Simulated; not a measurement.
# C2H4BrFO: one molecule under many settings

How do the results and run time of C2H4BrFO respond when the settings are drawn wide?

Computed with an electronic-structure code, Gaussian basis. Level: the settings change from run to run.

**1. The molecule**

The structure was relaxed beforehand with PBE0-D4 in a triple-zeta def2 set.

SMILES `COC(F)Br`, 9 atoms, charge 0, spin multiplicity 1.

Atoms are counted from 1 here; the program's logs count them from 0.

Bond lengths: C1–O2 1.422 Å, C1–H6 1.092 Å, C1–H7 1.088 Å, C1–H8 1.096 Å, O2–C3 1.349 Å, C3–F4 1.362 Å, C3–Br5 1.937 Å, C3–H9 1.095 Å. Angles: O2–C1–H6 111.1°, O2–C1–H7 106.2°, O2–C1–H8 110.7°, H6–C1–H7 109.7°, H6–C1–H8 109.7°, H7–C1–H8 109.4°, C1–O2–C3 113.3°, O2–C3–F4 111.3°, O2–C3–Br5 108.3°, O2–C3–H9 113.7°, F4–C3–Br5 108.6°, F4–C3–H9 107.4°, Br5–C3–H9 107.3°.

**2. wB97M-V/cc-pVTZ-DK**

Set apart from the defaults: multiplicity 3, atoms shaken by 0.03 Å, a grid of angular degree 47, finite nuclei.

Input file in.yaml:

```yaml
crystal:
  periodic: [false, false, false]
  atoms:
    - {symbol: C, position_ang: [-0.140201, -1.042467, -0.618101]}
    - {symbol: O, position_ang: [0.639581, 0.068716, -0.394355]}
    - {symbol: C, position_ang: [0.183673, 0.932731, 0.517181]}
    - {symbol: F, position_ang: [-0.916985, 1.564681, 0.192149]}
    - {symbol: Br, position_ang: [1.514182, 2.173052, 1.056912]}
    - {symbol: H, position_ang: [-1.110318, -0.767974, -1.111771]}
    - {symbol: H, position_ang: [0.422659, -1.682877, -1.367109]}
    - {symbol: H, position_ang: [-0.309653, -1.692165, 0.233216]}
    - {symbol: H, position_ang: [-0.124743, 0.343038, 1.517883]}
basis:
  gaussian: {orbitals: cc-pVTZ-DK, final_grid: {core_spheres: 20, valence_spheres: 16, degree: 47}, nuclear_model: gaussian}
magnetization: {spin_polarized: true, initial_magnetization: 2}
hamiltonian: {xc: {name: wB97M-V}}
```

Started as:

```
> dft run in.yaml --threads 4 --pin off --events-out ev --progress --plain --max-ram 10444MiB
```

The program printed (excerpt; [...] marks lines left out):

```text
Functional definition: wB97M-V
  name "wB97M-V"
  cite "Mardirossian & Head-Gordon, J. Chem. Phys. 144, 214110 (2016) doi:10.1063/1.4952647"
  cite "Becke, J. Chem. Phys. 107, 8554 (1997) doi:10.1063/1.475007"
  cite "Vydrov & Van Voorhis, J. Chem. Phys. 133, 244103 (2010) doi:10.1063/1.3521275"
  # Of w^i u^j: cxij and so on, Table III.
[...]
  gx(w, u) = 1 - cx + cx01*u + cx10*w
  gss(w, u) = css00 + css04*u^4 + css10*w + css20*w^2 + css43*w^4*u^3
  gos(w, u) = cos00 + cos10*w + (cos20 + cos21*u)*w^2 + (cos60 + cos61*u)*w^6
[...]
      + integral(e_c_pw_mod_opposite_spin*gos(b97_w_opposite, b97_u_opposite)) + vv10(b, c)
1272 factors; their error is unknown
267 factors; integrals over basis functions are off by at most 1.2e-5 eV
[...]
mean field -77814.85966721 eV, -2859.6433479639 hartree, gradient 6.6e-6 eV, S^2 2.004220; 4 other end points of the search recorded, 0 dependent functions left out
reference -77814.85970937 eV, -2859.6433495130 hartree; 35, 33 occupied and 184, 186 virtual orbitals, 1272 factors
Total energy: -77814.85970937 eV, -2859.6433495130 hartree
Relativity: scalar
```

It took 37 s on 4 threads of AMD EPYC 7B13, shared host; peak memory 1.5 GiB.

⟨S²⟩ 2.004.

**3. PBE-QIDH/6-31G**

This run has density fitting with def2-universal-jkfit, a grid of angular degree 11.

Input file in.yaml:

```yaml
crystal:
  periodic: [false, false, false]
  atoms:
    - {symbol: C, position_ang: [-0.148328, -1.054196, -0.657459]}
    - {symbol: O, position_ang: [0.652461, 0.093475, -0.403068]}
    - {symbol: C, position_ang: [0.156327, 0.886656, 0.568406]}
    - {symbol: F, position_ang: [-0.959352, 1.544682, 0.148897]}
    - {symbol: Br, position_ang: [1.507095, 2.193858, 1.034301]}
    - {symbol: H, position_ang: [-1.118813, -0.771596, -1.071370]}
    - {symbol: H, position_ang: [0.399289, -1.652789, -1.381898]}
    - {symbol: H, position_ang: [-0.293858, -1.635496, 0.259849]}
    - {symbol: H, position_ang: [-0.106421, 0.349006, 1.485241]}
basis:
  gaussian: {orbitals: 6-31G, fitting: {mean_field: def2-universal-jkfit}, final_grid: {core_spheres: 5, valence_spheres: 4, degree: 11}}
hamiltonian: {xc: {name: PBE-QIDH}}
```

Launched as before.

The program printed (excerpt; [...] marks lines left out):

```text
Functional definition: PBE-QIDH
  name "PBE-QIDH"
  cite "Brémond, Sancho-García, Pérez-Jiménez & Adamo, J. Chem. Phys. 141, 031101 (2014) doi:10.1063/1.4890314"
  cite "Perdew, Burke & Ernzerhof, Phys. Rev. Lett. 77, 3865 (1996) doi:10.1103/PhysRevLett.77.3865"
[...]
642 factors; integrals over basis functions are off by at most 4.3e-2 eV
[...]
mean field -76900.51198613 eV, -2826.0416904512 hartree, gradient 2.4e-6 eV, S^2 0.000000; 0 other end points of the search recorded, 0 dependent functions left out
13 core orbitals not correlated: weight in the atoms' cores, before any rotation towards them, 1.000 or more for the frozen orbitals, at most 0.000 for the correlated occupied ones
reference -76900.51200323 eV, -2826.0416910794 hartree; 21, 21 occupied and 39, 39 virtual orbitals, 642 factors
second order -18.30308250 eV of doubles, -0.00000000 eV of singles
Total energy: -76906.61303073 eV, -2826.2658997047 hartree
```

It took 0.55 s on 4 threads of AMD EPYC 7B13, shared host.

**4. wB97X-V/STO-3G**

This run has charge +1, multiplicity 2, a grid of angular degree 23.

Edit in.yaml of step 3 so:

```diff
@@ -13,3 +13,6 @@
 basis:
-  gaussian: {orbitals: 6-31G, fitting: {mean_field: def2-universal-jkfit}, final_grid: {core_spheres: 5, valence_spheres: 4, degree: 11}}
-hamiltonian: {xc: {name: PBE-QIDH}}
+  gaussian: {orbitals: STO-3G, final_grid: {core_spheres: 8, valence_spheres: 7, degree: 23}}
+total_charge: 1
+magnetization: {spin_polarized: true, initial_magnetization: 1}
+hamiltonian: {xc: {name: wB97X-V}}
+output: {forces: true}
```

Same command.

The program printed (excerpt; [...] marks lines left out):

```text
Functional definition: wB97X-V
  name "wB97X-V"
  cite "Mardirossian & Head-Gordon, Phys. Chem. Chem. Phys. 16, 9904 (2014) doi:10.1039/C3CP54374A"
  cite "Becke, J. Chem. Phys. 107, 8554 (1997) doi:10.1063/1.475007"
  cite "Vydrov & Van Voorhis, J. Chem. Phys. 133, 244103 (2010) doi:10.1063/1.3521275"
[...]
      + integral(e_c_pw_opposite_spin*poly(b97_u_opposite, cos0, cos1)) + vv10(b, c)
528 factors; integrals over basis functions are off by at most 3.8e-5 eV
154 factors; integrals over basis functions are off by at most 1.1e-6 eV
[...]
mean field -76075.25853643 eV, -2795.7141855515 hartree, gradient 5.0e-7 eV, S^2 0.753364; 6 other end points of the search recorded, 0 dependent functions left out
[...]
reference -76075.25853542 eV, -2795.7141855143 hartree; 34, 33 occupied and 8, 9 virtual orbitals, 528 factors
Total energy: -76075.25853542 eV, -2795.7141855143 hartree
Atom 0 at    -0.148328    -1.054196    -0.657459 Å, force    -0.795115    -1.884363    -0.323949 eV/Å
Atom 1 at     0.652461     0.093475    -0.403068 Å, force     3.372487    -1.131790    -2.974254 eV/Å
Atom 2 at     0.156327     0.886656     0.568406 Å, force    -1.636110     3.490648     2.175849 eV/Å
Atom 3 at    -0.959352     1.544682     0.148897 Å, force    -1.456457     0.629203    -0.505857 eV/Å
Atom 4 at     1.507095     2.193858     1.034301 Å, force     0.884455     0.262042     0.384432 eV/Å
Atom 5 at    -1.118813    -0.771596    -1.071370 Å, force    -0.708889     0.325648    -0.251408 eV/Å
Atom 6 at     0.399289    -1.652789    -1.381898 Å, force     0.373598    -0.448761    -0.555210 eV/Å
Atom 7 at    -0.293858    -1.635496     0.259849 Å, force    -0.107970    -0.312313     0.518868 eV/Å
Atom 8 at    -0.106421     0.349006     1.485241 Å, force     0.074000    -0.930314     1.531530 eV/Å
Dipole moment:    -0.371036    -0.748256    -0.050536 e Å
```

Run time: 4.2 s. Hardware: 4 threads of AMD EPYC 7B13, shared host.

Largest force 4.637 eV/Å, ⟨S²⟩ 0.753.

**5. r2SCAN/def2-mTZVPP**

Options: multiplicity 3.

Edit in.yaml of step 4 so:

```diff
@@ -13,6 +13,5 @@
 basis:
-  gaussian: {orbitals: STO-3G, final_grid: {core_spheres: 8, valence_spheres: 7, degree: 23}}
-total_charge: 1
-magnetization: {spin_polarized: true, initial_magnetization: 1}
-hamiltonian: {xc: {name: wB97X-V}}
+  gaussian: {orbitals: def2-mTZVPP}
+magnetization: {spin_polarized: true, initial_magnetization: 2}
+hamiltonian: {xc: {name: r2SCAN}}
 output: {forces: true}
```

The command is unchanged.

The program printed (excerpt; [...] marks lines left out):

```text
Functional definition: r2SCAN
  name "r2SCAN"
  cite "Furness, Kaplan, Ning, Perdew & Sun, J. Phys. Chem. Lett. 11, 8208 (2020) doi:10.1021/acs.jpclett.0c02405"
  cite "Furness, Kaplan, Ning, Perdew & Sun, J. Phys. Chem. Lett. 11, 9248 (2020) doi:10.1021/acs.jpclett.0c03077"
  parent r2scan
[...]
1269 factors; their error is unknown
[...]
mean field -76942.01667025 eV, -2827.5669594597 hartree, gradient 4.7e-6 eV, S^2 2.005797; 5 other end points of the search recorded, 0 dependent functions left out
[...]
reference -76942.01668036 eV, -2827.5669598311 hartree; 35, 33 occupied and 107, 109 virtual orbitals, 1269 factors
Total energy: -76942.01668036 eV, -2827.5669598311 hartree
Atom 0 at    -0.148328    -1.054196    -0.657459 Å, force     0.087511    -0.777124    -0.250732 eV/Å
Atom 1 at     0.652461     0.093475    -0.403068 Å, force     0.162949    -0.193175    -0.443737 eV/Å
Atom 2 at     0.156327     0.886656     0.568406 Å, force    -4.191364    -4.510027    -0.626981 eV/Å
Atom 3 at    -0.959352     1.544682     0.148897 Å, force    -1.059976     0.678277    -0.399615 eV/Å
Atom 4 at     1.507095     2.193858     1.034301 Å, force     5.283374     5.102584     1.699499 eV/Å
Atom 5 at    -1.118813    -0.771596    -1.071370 Å, force    -0.031098     0.136242     0.018680 eV/Å
Atom 6 at     0.399289    -1.652789    -1.381898 Å, force    -0.016724    -0.140906    -0.111527 eV/Å
Atom 7 at    -0.293858    -1.635496     0.259849 Å, force    -0.005301     0.030809     0.006315 eV/Å
Atom 8 at    -0.106421     0.349006     1.485241 Å, force    -0.229370    -0.326680     0.108100 eV/Å
Dipole moment:    -0.181298    -0.576451     0.001864 e Å
```

It took 13 s on 4 threads of AMD EPYC 7B13, shared host; peak memory 0.44 GiB.

Largest force 7.539 eV/Å, dipole 2.90 D, ⟨S²⟩ 2.006.

**6. CAM-B3LYP/cc-pVTZ-DK**

Options: D4 dispersion, high accuracy.

Edit in.yaml of step 5 so:

```diff
@@ -13,5 +13,5 @@
 basis:
-  gaussian: {orbitals: def2-mTZVPP}
-magnetization: {spin_polarized: true, initial_magnetization: 2}
-hamiltonian: {xc: {name: r2SCAN}}
+  gaussian: {orbitals: cc-pVTZ-DK}
+hamiltonian: {xc: {name: CAM-B3LYP}, dispersion: d4}
+accuracy: high
 output: {forces: true}
```

Launched as before.

The program printed (excerpt; [...] marks lines left out):

```text
Functional definition: CAM-B3LYP
  name "CAM-B3LYP"
  cite "Yanai, Tew & Handy, Chem. Phys. Lett. 393, 51 (2004) doi:10.1016/j.cplett.2004.06.011"
  cite "Iikura, Tsuneda, Yanai & Hirao, J. Chem. Phys. 115, 3540 (2001) doi:10.1063/1.1383587"
  cite "Becke, Phys. Rev. A 38, 3098 (1988) doi:10.1103/PhysRevA.38.3098"
  cite "Lee, Yang & Parr, Phys. Rev. B 37, 785 (1988) doi:10.1103/PhysRevB.37.785"
  cite "Vosko, Wilk & Nusair, Can. J. Phys. 58, 1200 (1980) doi:10.1139/p80-159"
[...]
  # Exact exchange under (alpha + beta erf(omega r))/r, Becke's under what is left of 1/r.
[...]
3867 factors; integrals over basis functions are off by at most 6.4e-9 eV
491 factors; integrals over basis functions are off by at most 1.8e-9 eV
[...]
Total energy: -77832.40497111 eV, -2860.2881259895 hartree
Relativity: scalar
Atom 0 at    -0.148328    -1.054196    -0.657459 Å, force    -0.077191    -0.178248    -0.082886 eV/Å
Atom 1 at     0.652461     0.093475    -0.403068 Å, force    -0.001556     0.029147     0.014539 eV/Å
Atom 2 at     0.156327     0.886656     0.568406 Å, force     0.046928    -0.056991     0.203821 eV/Å
Atom 3 at    -0.959352     1.544682     0.148897 Å, force    -0.048832     0.031916    -0.036272 eV/Å
Atom 4 at     1.507095     2.193858     1.034301 Å, force     0.003406     0.028143     0.000318 eV/Å
Atom 5 at    -1.118813    -0.771596    -1.071370 Å, force     0.093697    -0.020087     0.044963 eV/Å
Atom 6 at     0.399289    -1.652789    -1.381898 Å, force    -0.060517     0.050196     0.068123 eV/Å
Atom 7 at    -0.293858    -1.635496     0.259849 Å, force     0.015379     0.058978    -0.083814 eV/Å
Atom 8 at    -0.106421     0.349006     1.485241 Å, force     0.028686     0.056945    -0.128792 eV/Å
Dipole moment:    -0.192327    -0.556604     0.043971 e Å
```

Run time: 15 s. Hardware: 4 threads of AMD EPYC 7B13, shared host; peak memory 1.7 GiB.

Largest force 0.217 eV/Å, dipole 2.84 D.

**7. BHLYP/STO-3G**

Options: multiplicity 3, D3(BJ) with three-body dispersion.

Edit in.yaml of step 6 so:

```diff
@@ -13,5 +13,5 @@
 basis:
-  gaussian: {orbitals: cc-pVTZ-DK}
-hamiltonian: {xc: {name: CAM-B3LYP}, dispersion: d4}
-accuracy: high
+  gaussian: {orbitals: STO-3G}
+magnetization: {spin_polarized: true, initial_magnetization: 2}
+hamiltonian: {xc: {name: BHLYP}, dispersion: d3bjatm}
 output: {forces: true}
```

Same command.

The program printed (excerpt; [...] marks lines left out):

```text
Functional definition: BHLYP
  name "BHLYP"
  cite "Becke, J. Chem. Phys. 98, 1372 (1993) doi:10.1063/1.464304"
  cite "Becke, Phys. Rev. A 38, 3098 (1988) doi:10.1103/PhysRevA.38.3098"
  cite "Lee, Yang & Parr, Phys. Rev. B 37, 785 (1988) doi:10.1103/PhysRevB.37.785"
[...]
529 factors; integrals over basis functions are off by at most 3.6e-5 eV
[...]
mean field -76082.63642743 eV, -2795.9853180448 hartree, gradient 5.5e-6 eV, S^2 2.001511; 6 other end points of the search recorded, 0 dependent functions left out
[...]
reference -76082.63654034 eV, -2795.9853221944 hartree; 35, 33 occupied and 7, 9 virtual orbitals, 529 factors
Total energy: -76082.85596967 eV, -2795.9933860733 hartree
Atom 0 at    -0.148328    -1.054196    -0.657459 Å, force    -0.284779    -0.530409    -0.076393 eV/Å
Atom 1 at     0.652461     0.093475    -0.403068 Å, force     2.418258    -1.409658    -2.374186 eV/Å
Atom 2 at     0.156327     0.886656     0.568406 Å, force    -8.752247    -6.295104    -0.938155 eV/Å
Atom 3 at    -0.959352     1.544682     0.148897 Å, force    -1.921759     0.896261    -0.594228 eV/Å
Atom 4 at     1.507095     2.193858     1.034301 Å, force     9.171284     8.721077     3.371034 eV/Å
Atom 5 at    -1.118813    -0.771596    -1.071370 Å, force    -0.428848    -0.121160    -0.115809 eV/Å
Atom 6 at     0.399289    -1.652789    -1.381898 Å, force     0.000986    -0.416506    -0.320302 eV/Å
Atom 7 at    -0.293858    -1.635496     0.259849 Å, force    -0.196976    -0.265458     0.110954 eV/Å
Atom 8 at    -0.106421     0.349006     1.485241 Å, force    -0.005919    -0.579045     0.937085 eV/Å
Dipole moment:     0.143157     0.011983     0.234594 e Å
```

Run time: 2 s. Hardware: 4 threads of AMD EPYC 7B13, shared host.

Largest force 13.097 eV/Å, dipole 1.32 D, ⟨S²⟩ 2.002.

**8. HF/aug-cc-pVTZ**

This run has high accuracy, the search for lower states set to light.

Edit in.yaml of step 7 so:

```diff
@@ -13,5 +13,6 @@
 basis:
-  gaussian: {orbitals: STO-3G}
-magnetization: {spin_polarized: true, initial_magnetization: 2}
-hamiltonian: {xc: {name: BHLYP}, dispersion: d3bjatm}
+  gaussian: {orbitals: aug-cc-pVTZ}
+hamiltonian: {xc: {name: HF}}
+accuracy: high
+scf: {lower_state_search: light}
 output: {forces: true}
```

Same command.

The program printed (excerpt; [...] marks lines left out):

```text
Functional definition: HF
  name "HF"
  cite "Fock, Z. Phys. 61, 126 (1930) doi:10.1007/BF01340294"
  parent pbe
[...]
5099 factors; integrals over basis functions are off by at most 4.0e-9 eV
[...]
mean field -76869.70074779 eV, -2824.9093983268 hartree, gradient 5.2e-8 eV, S^2 0.000000; 0 other end points of the search recorded, 0 dependent functions left out
[...]
reference -76869.70074779 eV, -2824.9093983268 hartree; 34, 34 occupied and 301, 301 virtual orbitals, 5099 factors
Total energy: -76869.70074779 eV, -2824.9093983268 hartree
Atom 0 at    -0.148328    -1.054196    -0.657459 Å, force     0.031976    -0.129839    -0.154569 eV/Å
Atom 1 at     0.652461     0.093475    -0.403068 Å, force    -0.725427    -0.048654     0.426408 eV/Å
Atom 2 at     0.156327     0.886656     0.568406 Å, force    -0.393705     0.062802    -0.047765 eV/Å
Atom 3 at    -0.959352     1.544682     0.148897 Å, force     0.832226    -0.509195     0.248060 eV/Å
Atom 4 at     1.507095     2.193858     1.034301 Å, force    -0.119956    -0.022227    -0.013253 eV/Å
Atom 5 at    -1.118813    -0.771596    -1.071370 Å, force     0.374784    -0.078159     0.155243 eV/Å
Atom 6 at     0.399289    -1.652789    -1.381898 Å, force    -0.197224     0.206571     0.252403 eV/Å
Atom 7 at    -0.293858    -1.635496     0.259849 Å, force     0.077211     0.228701    -0.330115 eV/Å
Atom 8 at    -0.106421     0.349006     1.485241 Å, force     0.120117     0.290000    -0.536413 eV/Å
Dipole moment:    -0.209855    -0.612367     0.059462 e Å
```

Wall time 32 s (4 threads of AMD EPYC 7B13, shared host); peak memory 3.8 GiB.

Largest force 1.007 eV/Å, dipole 3.12 D.

**9. B2GP-PLYP/def2-TZVP**

Edit in.yaml of step 8 so:

```diff
@@ -13,6 +13,3 @@
 basis:
-  gaussian: {orbitals: aug-cc-pVTZ}
-hamiltonian: {xc: {name: HF}}
-accuracy: high
-scf: {lower_state_search: light}
-output: {forces: true}
+  gaussian: {orbitals: def2-TZVP}
+hamiltonian: {xc: {name: B2GP-PLYP}}
```

The command is unchanged.

The program printed (excerpt; [...] marks lines left out):

```text
Functional definition: B2GP-PLYP
  name "B2GP-PLYP"
  cite "Karton, Tarnopolsky, Lamère, Schatz & Martin, J. Phys. Chem. A 112, 12868 (2008) doi:10.1021/jp801805p"
  cite "Becke, Phys. Rev. A 38, 3098 (1988) doi:10.1103/PhysRevA.38.3098"
  cite "Lee, Yang & Parr, Phys. Rev. B 37, 785 (1988) doi:10.1103/PhysRevB.37.785"
[...]
1348 factors; integrals over basis functions are off by at most 1.1e-3 eV
[...]
mean field -76919.61328283 eV, -2826.7436501574 hartree, gradient 1.6e-6 eV, S^2 0.000000; 0 other end points of the search recorded, 0 dependent functions left out
13 core orbitals not correlated: weight in the atoms' cores, before any rotation towards them, 1.000 or more for the frozen orbitals, at most 0.000 for the correlated occupied ones
reference -76919.61339846 eV, -2826.7436544069 hartree; 21, 21 occupied and 162, 162 virtual orbitals, 1348 factors
second order -33.78703978 eV of doubles, -0.00000000 eV of singles
Total energy: -76931.77673278 eV, -2827.1906486985 hartree
```

Run time: 3.7 s. Hardware: 4 threads of AMD EPYC 7B13, shared host; peak memory 0.52 GiB.

**10. HSE06/def2-TZVPD**

Set apart from the defaults: D4 dispersion.

Edit in.yaml of step 9 so:

```diff
@@ -13,3 +13,3 @@
 basis:
-  gaussian: {orbitals: def2-TZVP}
-hamiltonian: {xc: {name: B2GP-PLYP}}
+  gaussian: {orbitals: def2-TZVPD}
+hamiltonian: {xc: {name: HSE06}, dispersion: d4}
```

Launched as before.

The program printed (excerpt; [...] marks lines left out):

```text
Functional definition: HSE06
  name "HSE06"
  cite "Heyd, Scuseria & Ernzerhof, J. Chem. Phys. 118, 8207 (2003) doi:10.1063/1.1564060"
  cite "Krukau, Vydrov, Izmaylov & Scuseria, J. Chem. Phys. 125, 224106 (2006) doi:10.1063/1.2404663"
  cite "Heyd & Scuseria, J. Chem. Phys. 120, 7274 (2004) doi:10.1063/1.1668634"
  cite "Ernzerhof & Perdew, J. Chem. Phys. 109, 3313 (1998) doi:10.1063/1.476928"
  cite "Perdew, Burke & Ernzerhof, Phys. Rev. Lett. 77, 3865 (1996) doi:10.1103/PhysRevLett.77.3865"
  parent pbe
[...]
  # The whole range is PBE's own exchange, as in plane waves. The composition of these papers is wPBEh.
[...]
1405 factors; their error is unknown
132 factors; integrals over basis functions are off by at most 2.2e-5 eV
[...]
mean field -76936.40242500 eV, -2827.3606397521 hartree, gradient 6.8e-5 eV, S^2 0.000000; 0 other end points of the search recorded, 0 dependent functions left out
reference -76936.40248384 eV, -2827.3606419146 hartree; 34, 34 occupied and 213, 213 virtual orbitals, 1405 factors
Total energy: -76936.53156834 eV, -2827.3653856823 hartree
```

Wall time 3 s (4 threads of AMD EPYC 7B13, shared host); peak memory 0.6 GiB.

**11. All runs side by side**

```csv
level,charge,multiplicity,geometry,functions,energy (eV),time
wB97M-V/cc-pVTZ-DK,0,3,shaken,219,-77814.860,37 s
PBE-QIDH/6-31G,0,1,relaxed,73,-76906.613,0.55 s
wB97X-V/STO-3G,1,2,relaxed,42,-76075.259,4.2 s
r2SCAN/def2-mTZVPP,0,3,relaxed,142,-76942.017,13 s
CAM-B3LYP/cc-pVTZ-DK,0,1,relaxed,219,-77832.405,15 s
BHLYP/STO-3G,0,3,relaxed,42,-76082.856,2 s
HF/aug-cc-pVTZ,0,1,relaxed,335,-76869.701,32 s
B2GP-PLYP/def2-TZVP,0,1,relaxed,196,-76931.777,3.7 s
HSE06/def2-TZVPD,0,1,relaxed,247,-76936.532,3 s
```

**12. Summary of results**

| quantity | value |
| --- | --- |
| runs | 9 |
| quickest | PBE-QIDH/6-31G, 0.55 s |
| slowest | wB97M-V/cc-pVTZ-DK, 37 s |
| spread of total energies, same state and geometry | 962.7 eV |
| dipole, same state and geometry | 2.84 to 3.12 D |

What this shows: Run time spans a factor of 66, from PBE-QIDH/6-31G to wB97M-V/cc-pVTZ-DK. The jobs differ in tasks and options as well as level. The totals spread over 963 eV; they can't be compared across methods or bases. Some of these runs are scalar-relativistic and others not, which shifts the totals of all-electron atoms past neon by several eV an atom and more; core potentials, where a basis has them, take the core out of the total altogether. At the PBE0-D4/def2-TZVP geometry and in the same state, the sound runs without point charges leave forces up to 1.01 eV/Å (HF/aug-cc-pVTZ).
